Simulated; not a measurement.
A run of the program is set up as follows.

The input input.yaml:

```yaml
crystal:
  lattice:
    - [3.031, 0.0, 0.0]
    - [-1.5155, 2.6249229989, 0.0]
    - [0.0, 0.0, 3.2377]
  atoms:
    - { symbol: Ti, position: [0.6666666667, 0.3333333333, 0.0] }
    - { symbol: O, position: [0.0, 0.0, 0.5] }
hamiltonian:
  xc: lda
  pseudopotentials: { kind: paw }
  hubbard: { sites: [{ species: Ti, l: d, u_eff: 4.0 }] }
kpoints:
  mp_grid: { grid: [10, 10, 8] }
  band_path:
    path:
      - [[0.0, 0.0, 0.0], [0.5, 0.0, 0.0], [0.3333333333, 0.3333333333, 0.0], [0.0, 0.0, 0.0], [0.0, 0.0, 0.5], [0.5, 0.0, 0.5], [0.3333333333, 0.3333333333, 0.5], [0.0, 0.0, 0.5]]
      - [[0.5, 0.0, 0.5], [0.5, 0.0, 0.0]]
      - [[0.3333333333, 0.3333333333, 0.0], [0.3333333333, 0.3333333333, 0.5]]
    npoints: 14
scf:
  occupations: { method: fermi_dirac, width: 0.05 }
  n_extra_bands: 6
output:
  forces: true
  stress: true
  eigenvalues: true
  fatbands: true
```

Potentials or basis: built-in PAW.

The run is started by

```bash
$ dft run input.yaml --threads 2 --pin off --max-ram 5632MiB --backend cpu --events-out ev --progress --plain --runs-dir out
```

**Question.** What does it give for the pressure?

**Answer.** -41.1 GPa.

**Question.** What does it give for the band gap on the k mesh?

**Answer.** 0.23 eV, indirect (least direct gap 0.25 eV).

**Question.** What does it give for the band gap along the path?

**Answer.** 0.07 eV, indirect (least direct gap 0.25 eV).

Stress tensor (GPa, compression positive):
```
-33.11   0.00   0.00
  0.00 -33.11   0.00
  0.00   0.00 -56.99
```

Caveat: the pressure on the cell as given is tens of GPa; the k mesh misses the band edges, so the gap on the mesh is wider than the one along the path; the pressure holds a Pulay correction of +0.7 GPa for the finite cutoff; the PAW data sets come from PBE, with cores solved anew for the run's functional, which leaves a small shift of forces and pressure.

Timing: the LDA+U band structure behind this (2 atoms in its input) needed 3.4 s of wall time on 2 threads of Arm Neoverse V2, with a peak memory of 0.31 GiB. The host was shared, so the time is rough. The program was a development build.
